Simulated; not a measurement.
# P (R-3m): the volume at zero pressure, part 2 of 3

Aim: the volume at which the pressure of P (R-3m) vanishes. The run doesn't test whether this is the element's stable form.

DFT r²SCAN, scalar-relativistic, plane waves, PAW. Earlier steps stand in the parts before. The runs add the D3(BJ) dispersion term to the functional named.

## 3. Another level, run 2

The input, input.yaml:

```yaml
crystal:
  lattice:
    - [1.715314282, 0.9903371624, 2.9075897877]
    - [-1.715314282, 0.9903371624, 2.9075897877]
    - [0.0, -1.9806743249, 2.9075897878]
  atoms:
    - { symbol: P, position: [0.2340806337, 0.2340806337, 0.2340806337] }
    - { symbol: P, position: [0.7659193663, 0.7659193663, 0.7659193663] }
basis:
  ecutwfc: 500
  ecutrho_ratio: 4
kpoints:
  mp_grid: { grid: [16, 16, 16] }
hamiltonian:
  xc: r2scan
  dispersion: d3bj
scf:
  occupations: { method: gaussian, width: 0.05 }
output:
  forces: true
  stress: true
  eigenvalues: true
relax:
  f_tol: 0.02
  max_steps: 40
  cell: { stress_tol: 0.2, fix: [volume] }
```

Launch:

```bash
$ dft run input.yaml --threads 1 --pin off --max-ram 2560MiB --backend cpu --events-out ev --progress --plain --runs-dir out
```

Output:

```text
Warning: the engine holds no damping parameters fitted to this dispersion correction and functional, so the run takes those fitted to r2scan beside the three-body term, which d3bj leaves out (hamiltonian.dispersion, under Limitations)
Warning: RAYON_NUM_THREADS=1 ignored (pool sized by the plan → 1); use --threads N
Engine: dft, aarch64-unknown-linux-gnu
Pseudopotentials: kind: paw
Pseudopotential: P, paw, valence charge 5, recommended cutoff 500 eV (meta_gga), P.paw
Functional definition: r2SCAN
  parameter k0 = 0.174
  parameter k1 = 0.065
  parameter a1 = 4.9479
  exchange = r2scan_x(k0 = k0, k1 = k1, a1 = a1)
  correlation = r2scan_c
Crystal: 2 atoms, lattice volume = 29.635 Å³
Basis set: ecut = 500 eV, 749 PW (Γ), exchange–correlation on 108×108×108 points (64 copies of the dense FFT grid, shifted against one another)
Bands: 9, of which v1, the nominal top of the filled ones, is band 5 counted from 1 (4 counted from 0)
Symmetry: 12 space group operations
Space group: R-3m (ITA 166), of the structure as read, at distance tolerance 3.1e-5 Å
k-points: 417 of 4096
Non-local potential: P, projectors of the file, l = 0: 2, l = 1: 2, l = 2: 2
PAW form: soft (Blöchl's): semilocal exchange-correlation on the pseudo side does not see the compensation charge
PAW frozen core: P, regenerated for the run's functional (the file was generated under x = pbe(κ = 0.804, μ = 0.2195149727645171), c = pbe(β = 0.06672455060314922))
PAW one-centre angular grid: P, 302 points (default); XC on 160 Gauss nodes
Initial density: superposition of atomic densities (neutral atoms: chi_scale 0, normalization atom), corrected by the library's trained network
Initial wavefunctions: pseudopotential atomic-orbital guess
Functional: x = r2scan, c = r2scan; τ floored in thin density (d = 2e-4 eV/Å³)
SCF iter   1: F=—  HF=-1518.520116 eV  |F-HF|=—  |Δ(HF+E_count)|=         —  Δρ=6.00e-3  dr2=6.63e-3  dr2_τ=1.32e-2  ethr=1.77e-3  ⟨swp⟩=6.4  Hψ=33604  notcnv=0
preconditioner: auto → none  [insulator: Δε(μ)=0.058 eV  Ē_g=12.009 eV  σ=0.050 eV  W_gap=0.52  n_scr=8 (ndim 8)  ℏωp=21.6 eV  f_vac=0.000  D(μ)=0.30/eV (n_scr^D=0)  ε∞_Penn≈4.2]
SCF iter   2: F=—  HF=-1518.564399 eV  |F-HF|=—  |Δ(HF+E_count)|=   4.43e-2  Δρ=3.55e-3  dr2=2.15e-3  dr2_τ=4.37e-5  ethr=6.63e-5  ⟨swp⟩=2.6  Hψ=11249  notcnv=0  defer=10
SCF iter   3: F=—  HF=-1518.565244 eV  |F-HF|=—  |Δ(HF+E_count)|=   8.45e-4  Δρ=4.07e-4  dr2=6.98e-5  dr2_τ=3.76e-6  ethr=2.15e-5  ⟨swp⟩=2.1  Hψ=5859  notcnv=0  defer=10
SCF iter   4: F=—  HF=-1518.565228 eV  |F-HF|=—  |Δ(HF+E_count)|=   1.59e-5  Δρ=1.57e-4  dr2=5.95e-6  dr2_τ=1.44e-7  ethr=6.98e-7  ⟨swp⟩=2.6  Hψ=5622  notcnv=0  defer=10
SCF iter   5: F=—  HF=-1518.565231 eV  |F-HF|=—  |Δ(HF+E_count)|=   2.69e-6  Δρ=2.70e-5  dr2=1.79e-7  dr2_τ=7.41e-9  ethr=5.95e-8  ⟨swp⟩=2.0  Hψ=5753  notcnv=0  defer=10
SCF iter   6: F=-1518.565231 eV  HF=-1518.565231 eV  |F-HF|=2.93e-9  |Δ(HF+E_count)|=   1.42e-7  Δρ=3.71e-6  dr2=2.90e-9  dr2_τ=9.71e-11  ethr=1.00e-9  ⟨swp⟩=7.1  Hψ=21213  notcnv=0
SCF 1 converged in 6 iterations: F = -1518.565231 eV  dr2 = 2.90e-9
relax step   1: F+E_penalty+E_count = -1518.56523097 eV  Δ(F+E_penalty+E_count) = +0.000e0 eV  max|allowed force component| = 1.825e-1 eV/Å  Δτ_max = 0.0000 Å  P = +1.374 GPa  Ω = 29.635 Å³  fix = [volume]  reactions: volume +1.374 GPa  (6 SCF iters, dr2 threshold 1.00e-7 eV, accepted)
[... 8 lines left out ...]
relax step   2: F+E_penalty+E_count = -1518.56690514 eV  Δ(F+E_penalty+E_count) = -1.674e-3 eV  max|allowed force component| = 1.163e-1 eV/Å  Δτ_max = 0.0049 Å  P = +1.746 GPa  Ω = 29.635 Å³  energy of the carried Pulay correction = +1.382e-18 eV  fix = [volume]  reactions: volume +1.746 GPa  (3 SCF iters, dr2 threshold 2.00e-7 eV, accepted)
[... 7 lines left out ...]
relax step   3: F+E_penalty+E_count = -1518.56786494 eV  Δ(F+E_penalty+E_count) = -9.598e-4 eV  max|allowed force component| = 1.861e-2 eV/Å  Δτ_max = 0.0087 Å  P = +2.372 GPa  Ω = 29.635 Å³  fix = [volume]  reactions: volume +2.372 GPa  (4 SCF iters, dr2 threshold 2.00e-7 eV, accepted)
[... 7 lines left out ...]
relax step   4: F+E_penalty+E_count = -1518.56786404 eV  Δ(F+E_penalty+E_count) = +9.023e-7 eV  max|allowed force component| = 1.856e-2 eV/Å  Δτ_max = 0.0000 Å  P = +2.373 GPa  Ω = 29.635 Å³  fix = [volume]  reactions: volume +2.373 GPa  stress off target by 1.34e-1 GPa on what of the cell is left free  SCF on the basis re-selected at this cell (its energy is not comparable with the rows above)  (3 SCF iters)
basis re-selected at this cell: Δ(F+E_penalty+E_count) = +9.023e-7 eV, ΔP = +0.000 GPa vs the last step (what re-selecting the basis moved, of the pressure what is left beyond the Pulay correction that the steps carried, after the strain that the cell walked since its last selection, with what the two solves' SCF thresholds leave and, on support functions, any second-order correction that the steps lacked; it is no measure of the basis error at this ecutwfc). This SCF's stress stands 1.34e-1 GPa from its target on what of the cell is left free (relax.cell.stress_tol is 2.00e-1 GPa) and its largest allowed force component is 1.86e-2 eV/Å (relax.f_tol is 2.00e-2 eV/Å): within both
SCF converged after 3 iterations
Free energy (F): -1518.567864 eV
Harris-Foulkes:  -1518.567864 eV  (|F-HF|=5.73e-11)
Internal energy: -1518.567473 eV  (E = F + TS)
E sigma→0 (E₀):  -1518.567668 eV
Entropy (-TS):   -0.000391 eV (-0.196 meV/atom)
Fermi energy:    11.397052 eV
--- Per-component energies (eV) ---
  E_band       = 36.319067
  E_kinetic    = 143.654760
  E_local      = -58.014426  (includes V_loc(G=0)·N_el)
  E_nonlocal   = 65.984237
  E_hartree    = 13.453199
  E_xc         = -118.279831
  E_vxc        = -132.764567  (∫ρ·V_xc dr)
  E_paw        = -1151.412422  (= ΣΔE_a)
  E_vpaw       = -15.594704  (= ΣTr[D̂ρ^β])
  E_aug_tail   = 0.000001  (compensation charges beyond the density's cutoff)
  E_vtau       = 6.147372  (kinetic-family band-sum trace: ∫τ·v_τ [+ j·A + Jᵃ·Aᵃ] dr)
  E_ewald      = -413.325329
  E_disp       = -0.445977  (pairwise vdW)
  E_core_change = -0.181684  (= ΣΔE_core)
  E_smearing   = -0.000391  (= −TS)
  E_closure    = 0.000000  (closes the sum)
  Σ components = -1518.567864   (vs F -1518.567864, Δ=0.00e0)
--- Forces (eV/Å), atoms counted from 1 ---
  atom   1  P      0.00000000     0.00000000     0.01856454
  atom   2  P     -0.00000000    -0.00000000    -0.01856454
  max |Σ_I F_I| component: 1.85e-17 eV/Å
--- Stress (GPa, compression-positive) ---
        2.305734       0.000000      -0.000000
        0.000000       2.305734       0.000000
       -0.000000       0.000000       2.506097
  P = ⅓ Tr σ = 2.3725 GPa (23.725 kbar)
--- Band table (eV; the first three rows and the last of 417) ---
  k-point 0: bands = ["-6.5606", "8.2389", "8.2389", "8.2908", "9.0389", "13.5878", "14.7236", "14.7236", "17.1589"]
  k-point 1: bands = ["-6.4906", "7.3043", "8.2024", "8.2575", "9.7170", "13.7173", "14.6766", "14.7379", "16.6405"]
  k-point 2: bands = ["-6.2811", "5.9188", "8.1067", "8.1938", "10.3543", "13.8268", "14.2822", "14.7619", "16.1047"]
  k-point 416: bands = ["-3.6566", "-0.8257", "8.4124", "8.4124", "10.6095", "10.6095", "11.9342", "13.7839", "21.9533"]
--- Relaxed structure (3 steps of the walk, 3 accepted, 1 SCFs on fresh bases) ---
  F+E_penalty+E_count = -1518.56786404 eV   max|allowed force component| = 1.856e-2 eV/Å   (the final SCF, on the basis selected at the relaxed cell)
  cell:  # Å, volume = 29.6354 Å³
    - [1.711530075791083, 0.9881523500165311, 2.9204614084929275]
    - [-1.711530075791083, 0.9881523500165311, 2.9204614084929275]
    - [2.3791020566005084e-19, -1.976304699935836, 2.9204614085258243]
  atoms:
    - { symbol: P, position: [0.2325140023307848, 0.2325140023307848, 0.2325140023307848] }
    - { symbol: P, position: [0.7674859976692152, 0.7674859976692152, 0.7674859976692151] }
```

It took 67 s on 1 thread of Arm Neoverse V2, shared host; peak memory 0.58 GiB.

The steps of the relaxation:

| step | energy from step 1 (meV/atom) | largest force component (eV/Å) | pressure (GPa) | volume (Å³/atom) |
| --- | --- | --- | --- | --- |
| 1 | 0.0 | 0.183 | 1.37 | 14.818 |
| 2 | -0.8 | 0.116 | 1.75 | 14.818 |
| 3 | -1.3 | 0.019 | 2.37 | 14.818 |
| 4 | -1.3 | 0.019 | 2.37 | 14.818 |

Step 1 is the start. Step 4 repeats the geometry before it on a plane-wave basis chosen anew for the final cell, which leaves the energy as it was. The run keeps the 12 symmetry operations that it found, so it can't reach a distortion that breaks them.

Read off: volume 14.818 Å³/atom, pressure 2.37 GPa, no gap.

## 4. A new volume, run 3

The input, input.yaml:

```yaml
crystal:
  lattice:
    - [1.7205065639, 0.9933349278, 2.9357783973]
    - [-1.7205065639, 0.9933349278, 2.9357783973]
    - [0.0, -1.9866698556, 2.9357783974]
  atoms:
    - { symbol: P, position: [0.2325140023, 0.2325140023, 0.2325140023] }
    - { symbol: P, position: [0.7674859977, 0.7674859977, 0.7674859977] }
basis:
  ecutwfc: 500
  ecutrho_ratio: 4
kpoints:
  mp_grid: { grid: [16, 16, 16] }
hamiltonian:
  xc: r2scan
  dispersion: d3bj
scf:
  occupations: { method: gaussian, width: 0.05 }
output:
  forces: true
  stress: true
  eigenvalues: true
relax:
  f_tol: 0.01
  max_steps: 40
  cell: { stress_tol: 0.1, fix: [volume] }
```

Launch:

```bash
$ dft run input.yaml --threads 1 --pin off --max-ram 2560MiB --backend cpu --events-out ev --progress --plain --runs-dir out
```

Output:

```text
Warning: the engine holds no damping parameters fitted to this dispersion correction and functional, so the run takes those fitted to r2scan beside the three-body term, which d3bj leaves out (hamiltonian.dispersion, under Limitations)
Warning: RAYON_NUM_THREADS=1 ignored (pool sized by the plan → 1); use --threads N
Engine: dft, aarch64-unknown-linux-gnu
Pseudopotentials: kind: paw
Pseudopotential: P, paw, valence charge 5, recommended cutoff 500 eV (meta_gga), P.paw
Functional definition: r2SCAN
  parameter k0 = 0.174
  parameter k1 = 0.065
  parameter a1 = 4.9479
  exchange = r2scan_x(k0 = k0, k1 = k1, a1 = a1)
  correlation = r2scan_c
Crystal: 2 atoms, lattice volume = 30.104 Å³
Basis set: ecut = 500 eV, 761 PW (Γ), exchange–correlation on 108×108×108 points (64 copies of the dense FFT grid, shifted against one another)
Bands: 9, of which v1, the nominal top of the filled ones, is band 5 counted from 1 (4 counted from 0)
Symmetry: 12 space group operations
Space group: R-3m (ITA 166), of the structure as read, at distance tolerance 3.1e-5 Å
k-points: 417 of 4096
Non-local potential: P, projectors of the file, l = 0: 2, l = 1: 2, l = 2: 2
PAW form: soft (Blöchl's): semilocal exchange-correlation on the pseudo side does not see the compensation charge
PAW frozen core: P, regenerated for the run's functional (the file was generated under x = pbe(κ = 0.804, μ = 0.2195149727645171), c = pbe(β = 0.06672455060314922))
PAW one-centre angular grid: P, 302 points (default); XC on 160 Gauss nodes
Initial density: superposition of atomic densities (neutral atoms: chi_scale 0, normalization atom), corrected by the library's trained network
Initial wavefunctions: pseudopotential atomic-orbital guess
Functional: x = r2scan, c = r2scan; τ floored in thin density (d = 2e-4 eV/Å³)
SCF iter   1: F=—  HF=-1518.530098 eV  |F-HF|=—  |Δ(HF+E_count)|=         —  Δρ=5.95e-3  dr2=7.08e-3  dr2_τ=1.27e-2  ethr=1.77e-3  ⟨swp⟩=6.5  Hψ=33532  notcnv=0
preconditioner: auto → none  [metal: Δε(μ)=0.025 eV  Ē_g=11.918 eV  σ=0.050 eV  W_gap=0.27  n_scr=8 (ndim 8)  ℏωp=21.4 eV  f_vac=0.000  D(μ)=0.40/eV (n_scr^D=0)  sad-step TF]
SCF iter   2: F=—  HF=-1518.571346 eV  |F-HF|=—  |Δ(HF+E_count)|=   4.12e-2  Δρ=4.24e-3  dr2=3.61e-3  dr2_τ=5.73e-5  ethr=7.08e-5  ⟨swp⟩=2.6  Hψ=11207  notcnv=0  defer=7
SCF iter   3: F=—  HF=-1518.572081 eV  |F-HF|=—  |Δ(HF+E_count)|=   7.35e-4  Δρ=6.21e-4  dr2=1.47e-4  dr2_τ=7.89e-6  ethr=3.61e-5  ⟨swp⟩=2.9  Hψ=6294  notcnv=0  defer=7
SCF iter   4: F=—  HF=-1518.572078 eV  |F-HF|=—  |Δ(HF+E_count)|=   3.11e-6  Δρ=4.03e-4  dr2=3.47e-5  dr2_τ=2.75e-6  ethr=1.47e-6  ⟨swp⟩=2.1  Hψ=5726  notcnv=0  defer=7
SCF iter   5: F=—  HF=-1518.572096 eV  |F-HF|=—  |Δ(HF+E_count)|=   1.87e-5  Δρ=8.50e-5  dr2=1.78e-6  dr2_τ=3.55e-8  ethr=3.47e-7  ⟨swp⟩=2.3  Hψ=5582  notcnv=0  defer=7
SCF iter   6: F=—  HF=-1518.572097 eV  |F-HF|=—  |Δ(HF+E_count)|=   6.33e-7  Δρ=3.13e-5  dr2=2.46e-7  dr2_τ=4.11e-9  ethr=1.78e-8  ⟨swp⟩=1.2  Hψ=3938  notcnv=0  defer=7
SCF iter   7: F=-1518.572097 eV  HF=-1518.572097 eV  |F-HF|=4.04e-9  |Δ(HF+E_count)|=   1.21e-7  Δρ=5.38e-6  dr2=7.03e-9  dr2_τ=1.46e-10  ethr=1.00e-9  ⟨swp⟩=6.4  Hψ=19954  notcnv=0
SCF 1 converged in 7 iterations: F = -1518.572097 eV  dr2 = 7.03e-9
relax step   1: F+E_penalty+E_count = -1518.57209695 eV  Δ(F+E_penalty+E_count) = +0.000e0 eV  max|allowed force component| = 8.672e-2 eV/Å  Δτ_max = 0.0000 Å  P = +0.599 GPa  Ω = 30.104 Å³  fix = [volume]  reactions: volume +0.599 GPa  (7 SCF iters, dr2 threshold 1.00e-7 eV, accepted)
Initial density: handed on by an earlier stage of this run
Initial wavefunctions: those handed on with the density
iter 1 solved again at ethr=3.58e-7 eV; its pass at ethr=3.10e-3 eV (dr2=3.58e-5 eV) is discarded
SCF iter   1: F=—  HF=-1518.572666 eV  |F-HF|=—  |Δ(HF+E_count)|=         —  Δρ=4.16e-4  dr2=3.51e-5  dr2_τ=2.27e-5  ethr=3.58e-7  ⟨swp⟩=3.0  Hψ=34073  notcnv=0
preconditioner: auto → none  [metal: Δε(μ)=0.008 eV  Ē_g=11.896 eV  σ=0.050 eV  W_gap=0.08  n_scr=8 (ndim 8)  ℏωp=21.4 eV  f_vac=0.000  D(μ)=0.52/eV (n_scr^D=0)]
SCF iter   2: F=—  HF=-1518.572690 eV  |F-HF|=—  |Δ(HF+E_count)|=   2.39e-5  Δρ=2.14e-4  dr2=7.78e-6  dr2_τ=1.08e-7  ethr=3.51e-7  ⟨swp⟩=2.3  Hψ=5872  notcnv=0
SCF iter   3: F=-1518.572691 eV  HF=-1518.572691 eV  |F-HF|=4.93e-8  |Δ(HF+E_count)|=   1.66e-6  Δρ=1.66e-5  dr2=5.49e-8  dr2_τ=2.67e-9  ethr=2.00e-9  ⟨swp⟩=5.9  Hψ=24062  notcnv=0
SCF 2 converged in 3 iterations: F = -1518.572691 eV  dr2 = 5.49e-8
relax step   2: F+E_penalty+E_count = -1518.57269136 eV  Δ(F+E_penalty+E_count) = -5.944e-4 eV  max|allowed force component| = 7.969e-2 eV/Å  Δτ_max = 0.0021 Å  P = +0.921 GPa  Ω = 30.104 Å³  energy of the carried Pulay correction = +1.372e-18 eV  fix = [volume]  reactions: volume +0.921 GPa  (3 SCF iters, dr2 threshold 2.00e-7 eV, accepted)
iter 1 solved again at ethr=2.02e-6 eV; its pass at ethr=3.10e-3 eV (dr2=2.02e-4 eV) is discarded
SCF iter   1: F=—  HF=-1518.573182 eV  |F-HF|=—  |Δ(HF+E_count)|=         —  Δρ=1.01e-3  dr2=1.95e-4  dr2_τ=1.43e-4  ethr=2.02e-6  ⟨swp⟩=3.3  Hψ=35710  notcnv=0
preconditioner: auto → none  [metal: Δε(μ)=0.002 eV  Ē_g=11.908 eV  σ=0.050 eV  W_gap=0.02  n_scr=8 (ndim 8)  ℏωp=21.4 eV  f_vac=0.000  D(μ)=0.45/eV (n_scr^D=0)]
SCF iter   2: F=—  HF=-1518.573300 eV  |F-HF|=—  |Δ(HF+E_count)|=   1.18e-4  Δρ=5.00e-4  dr2=4.15e-5  dr2_τ=5.75e-7  ethr=1.95e-6  ⟨swp⟩=2.4  Hψ=6017  notcnv=0
SCF iter   3: F=—  HF=-1518.573306 eV  |F-HF|=—  |Δ(HF+E_count)|=   5.60e-6  Δρ=3.76e-5  dr2=2.11e-7  dr2_τ=1.33e-8  ethr=4.15e-7  ⟨swp⟩=2.0  Hψ=5705  notcnv=0
SCF iter   4: F=-1518.573306 eV  HF=-1518.573306 eV  |F-HF|=5.96e-9  |Δ(HF+E_count)|=   2.38e-7  Δρ=5.85e-6  dr2=6.03e-9  dr2_τ=1.31e-10  ethr=2.00e-9  ⟨swp⟩=7.4  Hψ=21702  notcnv=0
SCF 3 converged in 4 iterations: F = -1518.573306 eV  dr2 = 6.03e-9
relax step   3: F+E_penalty+E_count = -1518.57330589 eV  Δ(F+E_penalty+E_count) = -6.145e-4 eV  max|allowed force component| = 4.424e-3 eV/Å  Δτ_max = 0.0071 Å  P = +1.662 GPa  Ω = 30.104 Å³  fix = [volume]  reactions: volume +1.662 GPa  (4 SCF iters, dr2 threshold 2.00e-7 eV, accepted)
Initial wavefunctions: pseudopotential atomic-orbital guess (no wavefunctions were taken with the density)
iter 1 solved again at ethr=1.28e-7 eV; its pass at ethr=3.10e-3 eV (dr2=1.28e-5 eV) is discarded
SCF iter   1: F=—  HF=-1518.573303 eV  |F-HF|=—  |Δ(HF+E_count)|=         —  Δρ=7.71e-6  dr2=6.67e-9  dr2_τ=2.06e-9  ethr=1.28e-7  ⟨swp⟩=3.7  Hψ=45471  notcnv=0
preconditioner: auto → none  [metal: Δε(μ)=0.003 eV  Ē_g=11.908 eV  σ=0.050 eV  W_gap=0.03  n_scr=8 (ndim 8)  ℏωp=21.4 eV  f_vac=0.000  D(μ)=0.46/eV (n_scr^D=0)]
SCF iter   2: F=—  HF=-1518.573304 eV  |F-HF|=—  |Δ(HF+E_count)|=   4.41e-7  Δρ=4.19e-6  dr2=1.70e-9  dr2_τ=3.31e-10  ethr=6.67e-11  ⟨swp⟩=2.8  Hψ=6405  notcnv=0
SCF iter   3: F=-1518.573304 eV  HF=-1518.573304 eV  |F-HF|=5.62e-11  |Δ(HF+E_count)|=   6.09e-9  Δρ=4.79e-7  dr2=3.22e-11  dr2_τ=2.86e-12  ethr=1.00e-12  ⟨swp⟩=5.8  Hψ=23491  notcnv=0
SCF 4 converged in 3 iterations: F = -1518.573304 eV  dr2 = 3.22e-11
relax step   4: F+E_penalty+E_count = -1518.57330382 eV  Δ(F+E_penalty+E_count) = +2.066e-6 eV  max|allowed force component| = 4.373e-3 eV/Å  Δτ_max = 0.0000 Å  P = +1.663 GPa  Ω = 30.104 Å³  fix = [volume]  reactions: volume +1.663 GPa  stress off target by 6.82e-2 GPa on what of the cell is left free  SCF on the basis re-selected at this cell (its energy is not comparable with the rows above)  (3 SCF iters)
basis re-selected at this cell: Δ(F+E_penalty+E_count) = +2.066e-6 eV, ΔP = +0.000 GPa vs the last step (what re-selecting the basis moved, of the pressure what is left beyond the Pulay correction that the steps carried, after the strain that the cell walked since its last selection, with what the two solves' SCF thresholds leave and, on support functions, any second-order correction that the steps lacked; it is no measure of the basis error at this ecutwfc). This SCF's stress stands 6.82e-2 GPa from its target on what of the cell is left free (relax.cell.stress_tol is 1.00e-1 GPa) and its largest allowed force component is 4.37e-3 eV/Å (relax.f_tol is 1.00e-2 eV/Å): within both
SCF converged after 3 iterations
Free energy (F): -1518.573304 eV
Harris-Foulkes:  -1518.573304 eV  (|F-HF|=5.62e-11)
Internal energy: -1518.572730 eV  (E = F + TS)
E sigma→0 (E₀):  -1518.573017 eV
Entropy (-TS):   -0.000573 eV (-0.287 meV/atom)
Fermi energy:    11.217558 eV
--- Per-component energies (eV) ---
  E_band       = 34.414074
  E_kinetic    = 143.087398
  E_local      = -60.846113  (includes V_loc(G=0)·N_el)
  E_nonlocal   = 66.044869
  E_hartree    = 14.007452
  E_xc         = -118.044446
  E_vxc        = -132.420471  (∫ρ·V_xc dr)
  E_paw        = -1151.415043  (= ΣΔE_a)
  E_vpaw       = -15.599436  (= ΣTr[D̂ρ^β])
  E_aug_tail   = 0.000001  (compensation charges beyond the density's cutoff)
  E_vtau       = 6.132927  (kinetic-family band-sum trace: ∫τ·v_τ [+ j·A + Jᵃ·Aᵃ] dr)
  E_ewald      = -410.786248
  E_disp       = -0.438918  (pairwise vdW)
  E_core_change = -0.181684  (= ΣΔE_core)
  E_smearing   = -0.000573  (= −TS)
  E_closure    = -0.000000  (closes the sum)
  Σ components = -1518.573304   (vs F -1518.573304, Δ=0.00e0)
--- Forces (eV/Å), atoms counted from 1 ---
  atom   1  P      0.00000000     0.00000000     0.00437276
  atom   2  P     -0.00000000    -0.00000000    -0.00437276
  max |Σ_I F_I| component: 1.85e-17 eV/Å
--- Stress (GPa, compression-positive) ---
        1.628555      -0.000000      -0.000000
       -0.000000       1.628555       0.000000
       -0.000000       0.000000       1.730879
  P = ⅓ Tr σ = 1.6627 GPa (16.627 kbar)
--- Band table (eV; the first three rows and the last of 417) ---
  k-point 0: bands = ["-6.6625", "8.0182", "8.0182", "8.0268", "8.5956", "13.2189", "14.4070", "14.4070", "16.9965"]
  k-point 1: bands = ["-6.5932", "7.0412", "7.9790", "7.9969", "9.3097", "13.3663", "14.3662", "14.4131", "16.5061"]
  k-point 2: bands = ["-6.3858", "5.6763", "7.8756", "7.9282", "9.9386", "13.5169", "14.0244", "14.4385", "15.9072"]
  k-point 416: bands = ["-3.9253", "-0.8908", "8.1760", "8.1760", "10.5081", "10.5081", "11.6623", "13.6097", "21.5084"]
--- Relaxed structure (3 steps of the walk, 3 accepted, 1 SCFs on fresh bases) ---
  F+E_penalty+E_count = -1518.57330382 eV   max|allowed force component| = 4.373e-3 eV/Å   (the final SCF, on the basis selected at the relaxed cell)
  cell:  # Å, volume = 30.1042 Å³
    - [1.715185016989577, 0.9902625313185093, 2.954023797223799]
    - [-1.715185016989577, 0.9902625313185093, 2.954023797223799]
    - [9.17098168746056e-34, -1.980525062488326, 2.9540237972736443]
  atoms:
    - { symbol: P, position: [0.23146013388839162, 0.23146013388839162, 0.23146013388839165] }
    - { symbol: P, position: [0.7685398661116084, 0.7685398661116084, 0.7685398661116084] }
```

It took 68 s on 1 thread of Arm Neoverse V2, shared host; peak memory 0.58 GiB.

Step by step:

| step | energy from step 1 (meV/atom) | largest force component (eV/Å) | pressure (GPa) | volume (Å³/atom) |
| --- | --- | --- | --- | --- |
| 1 | 0.0 | 0.087 | 0.60 | 15.052 |
| 2 | -0.3 | 0.080 | 0.92 | 15.052 |
| 3 | -0.6 | 0.004 | 1.66 | 15.052 |
| 4 | -0.6 | 0.004 | 1.66 | 15.052 |

Step 1 is the start. Step 4 repeats the geometry before it on a plane-wave basis chosen anew for the final cell, which leaves the energy as it was. The run keeps the 12 symmetry operations that it found, so it can't reach a distortion that breaks them.

This gives: volume 15.052 Å³/atom, pressure 1.66 GPa, no gap.

[end of part 2 of 3]
